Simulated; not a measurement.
# Molecular dynamics of Ba₄La₄Ti₄Cu₃O₂₂, charge -1

The input (input.yaml):

```yaml
accuracy: low
crystal:
  lattice:
    - [-4.000583, -4.000583, 0.0]
    - [4.000583, -4.000583, 0.0]
    - [0.0, 0.0, 16.184263]
  atoms:
    - { symbol: Ba, position: [0.0, 0.5, 0.265645] }
    - { symbol: Ba, position: [0.0, 0.5, 0.734355] }
    - { symbol: La, position: [0.0, 0.5, 0.5] }
    - { symbol: La, position: [0.0, 0.5, 0.0] }
    - { symbol: Ti, position: [0.5, 0.5, 0.126935] }
    - { symbol: Ti, position: [0.5, 0.5, 0.873065] }
    - { symbol: Cu, position: [0.5, 0.5, 0.389074] }
    - { symbol: Cu, position: [0.5, 0.5, 0.610926] }
    - { symbol: O, position: [0.5, 0.5, 0.243086] }
    - { symbol: O, position: [0.5, 0.5, 0.756914] }
    - { symbol: O, position: [0.25, 0.25, 0.401379] }
    - { symbol: O, position: [0.25, 0.25, 0.598621] }
    - { symbol: O, position: [0.25, 0.75, 0.401379] }
    - { symbol: O, position: [0.25, 0.75, 0.598621] }
    - { symbol: O, position: [0.5, 0.5, 0.0] }
    - { symbol: O, position: [0.25, 0.25, 0.114757] }
    - { symbol: O, position: [0.25, 0.25, 0.885243] }
    - { symbol: O, position: [0.25, 0.75, 0.114757] }
    - { symbol: O, position: [0.25, 0.75, 0.885243] }
    - { symbol: Ba, position: [0.5, 0.0, 0.265645] }
    - { symbol: Ba, position: [0.5, 0.0, 0.734355] }
    - { symbol: La, position: [0.5, 0.0, 0.5] }
    - { symbol: La, position: [0.5, 0.0, 0.0] }
    - { symbol: Ti, position: [0.0, 0.0, 0.126935] }
    - { symbol: Ti, position: [0.0, 0.0, 0.873065] }
    - { symbol: Cu, position: [0.0, 0.0, 0.389074] }
    - { symbol: O, position: [0.0, 0.0, 0.243086] }
    - { symbol: O, position: [0.0, 0.0, 0.756914] }
    - { symbol: O, position: [0.75, 0.75, 0.401379] }
    - { symbol: O, position: [0.75, 0.75, 0.598621] }
    - { symbol: O, position: [0.75, 0.25, 0.401379] }
    - { symbol: O, position: [0.75, 0.25, 0.598621] }
    - { symbol: O, position: [0.0, 0.0, 0.0] }
    - { symbol: O, position: [0.75, 0.75, 0.114757] }
    - { symbol: O, position: [0.75, 0.75, 0.885243] }
    - { symbol: O, position: [0.75, 0.25, 0.114757] }
    - { symbol: O, position: [0.75, 0.25, 0.885243] }
total_charge: -1
basis:
  ecutwfc: 420.0
kpoints:
  mp_grid: { grid: [2, 2, 1] }
hamiltonian:
  xc: pbe
scf:
  occupations: { method: fermi_dirac, width: 0.05 }
  lower_state_search: "off"
  max_iter: 93
md:
  timestep: 9.0
  n_steps: 110
  ensemble: nve
  temperature: 1800.0
  initial_velocities: maxwell_boltzmann
  seed: 488656
```

Run as:

```bash
$ dft run input.yaml --threads 4 --pin off --max-ram 10240MiB --backend cpu --events-out ev --progress --plain --runs-dir out
```

It starts from an unrelaxed structure (largest force component 2.51 eV/Å).

Output, in part (warnings, step lines):

```
md step     0: t =     0.00 fs  T =  1800.0 K  F+E_penalty+E_count = -91189.88917497 eV  E_kin = 8.376048 eV  conserved = -91181.51312704 eV  (19 SCF iters)
md step     1: t =     9.00 fs  T =  1514.2 K  F+E_penalty+E_count = -91188.52452999 eV  E_kin = 7.046297 eV  conserved = -91181.47823287 eV  (21 SCF iters)
md step     2: t =    18.00 fs  T =  1158.5 K  F+E_penalty+E_count = -91186.62503577 eV  E_kin = 5.391019 eV  conserved = -91181.23401698 eV  (21 SCF iters)
md step     3: t =    27.00 fs  T =  1040.2 K  F+E_penalty+E_count = -91186.13149482 eV  E_kin = 4.840547 eV  conserved = -91181.29094763 eV  (22 SCF iters)
md step     4: t =    36.00 fs  T =   939.8 K  F+E_penalty+E_count = -91185.63682186 eV  E_kin = 4.373430 eV  conserved = -91181.26339172 eV  (23 SCF iters)
md step     5: t =    45.00 fs  T =   978.5 K  F+E_penalty+E_count = -91185.90233388 eV  E_kin = 4.553420 eV  conserved = -91181.34891344 eV  (21 SCF iters)
md step     6: t =    54.00 fs  T =   983.1 K  F+E_penalty+E_count = -91185.89058863 eV  E_kin = 4.574851 eV  conserved = -91181.31573736 eV  (22 SCF iters)
md step     7: t =    63.00 fs  T =   963.9 K  F+E_penalty+E_count = -91185.68295346 eV  E_kin = 4.485261 eV  conserved = -91181.19769279 eV  (23 SCF iters)
[... lines left out ...]
Error: SIGTERM received: cancelled by the caller after 3 completed SCF iterations
```

The steps, from the saved trajectory:

| time (fs) | T (K) | potential energy less start (eV) | conserved less start (meV/atom) |
| --- | --- | --- | --- |
| 0 | 1800 | 0.000 | 0.00 |
| 27 | 1040 | 3.758 | 6.00 |
| 54 | 983 | 3.999 | 5.33 |
| 81 | 1168 | 3.043 | 2.73 |
| 108 | 926 | 4.238 | 4.57 |
| 135 | 1227 | 2.864 | 5.37 |
| 162 | 974 | 3.895 | 1.41 |
| 189 | 1180 | 3.118 | 6.30 |
| 216 | 1206 | 2.891 | 3.37 |
| 243 | 793 | 5.114 | 11.57 |
| 270 | 1143 | 3.256 | 5.43 |
| 297 | 1093 | 3.485 | 5.31 |
| 324 | 996 | 3.959 | 5.85 |
| 351 | 1122 | 3.392 | 6.40 |
| 378 | 1058 | 3.509 | 1.54 |
| 405 | 988 | 4.087 | 8.39 |
| 432 | 1207 | 2.957 | 5.31 |
| 459 | 1396 | 2.544 | 18.01 |
| 486 | 1010 | 4.350 | 18.16 |
| 513 | 1173 | 3.815 | 24.29 |
| 540 | 1203 | 3.846 | 28.91 |
| 567 | 953 | 5.099 | 31.23 |
| 594 | 1297 | 3.268 | 25.04 |
| 621 | 1354 | 2.923 | 22.87 |
| 648 | 1142 | 3.971 | 24.61 |
| 675 | 1325 | 3.189 | 26.44 |
| 702 | 1145 | 3.947 | 24.23 |
| 729 | 1061 | 4.501 | 28.68 |
| 756 | 1324 | 3.020 | 21.79 |
| 783 | 1096 | 3.929 | 17.67 |
| 810 | 1135 | 5.116 | 54.67 |
| 837 | 1242 | 4.551 | 52.82 |
| 864 | 1438 | 3.834 | 58.10 |

The calculation hadn't finished when its time ran out. The conserved energy changed by up to 66 meV per atom, so the integration failed: the time step of 9 fs is too long for the fastest motions that this run met, and the later frames carry no physical meaning.

Mean squared displacements from the first frame to the last, about the centre of mass: Ba 0.15 Å², La 0.13 Å², Ti 0.13 Å², Cu 0.12 Å², O 0.16 Å².

Last frame:

```xyz
37
Lattice="-4.0006 -4.0006 0.0000 4.0006 -4.0006 0.0000 0.0000 0.0000 16.1843" Properties=species:S:1:pos:R:3
Ba 1.549 -2.011 4.498
Ba 2.232 -2.026 11.640
La 1.793 -2.274 8.223
La 2.311 -1.931 -0.009
Ti 0.106 -3.912 2.157
Ti 0.282 -3.790 14.416
Cu -0.046 -4.119 6.013
Cu -0.192 -3.954 9.620
O 0.017 -3.917 3.948
O 0.432 -3.760 12.151
O -0.541 -2.097 6.316
O -0.188 -2.293 9.842
O 1.877 -3.940 6.676
O 1.955 -3.951 9.760
O -0.145 -4.096 0.116
O -0.259 -1.996 2.113
O 0.141 -1.877 14.724
O 1.877 -3.629 2.014
O 2.139 -4.032 14.333
Ba -2.287 -2.049 4.265
Ba -1.770 -1.760 11.657
La -2.326 -2.130 8.012
La -1.681 -1.800 0.095
Ti 0.357 -0.041 2.170
Ti 0.366 0.034 14.273
Cu -0.312 -0.188 6.110
O -0.084 -0.033 3.845
O 0.523 0.283 12.453
O -0.316 -6.189 6.460
O 0.013 -5.864 9.355
O -2.247 -4.108 6.594
O -1.955 -4.234 9.775
O -0.083 0.040 0.124
O 0.688 -6.153 2.006
O 0.238 -5.838 14.706
O -1.865 -4.335 2.353
O -1.820 -4.000 14.634
```

Time of the run: 39 min on 4 threads of AMD EPYC 7R43 64-Core Processor (Zen 3) (shared host), peak memory 2.4 GiB.
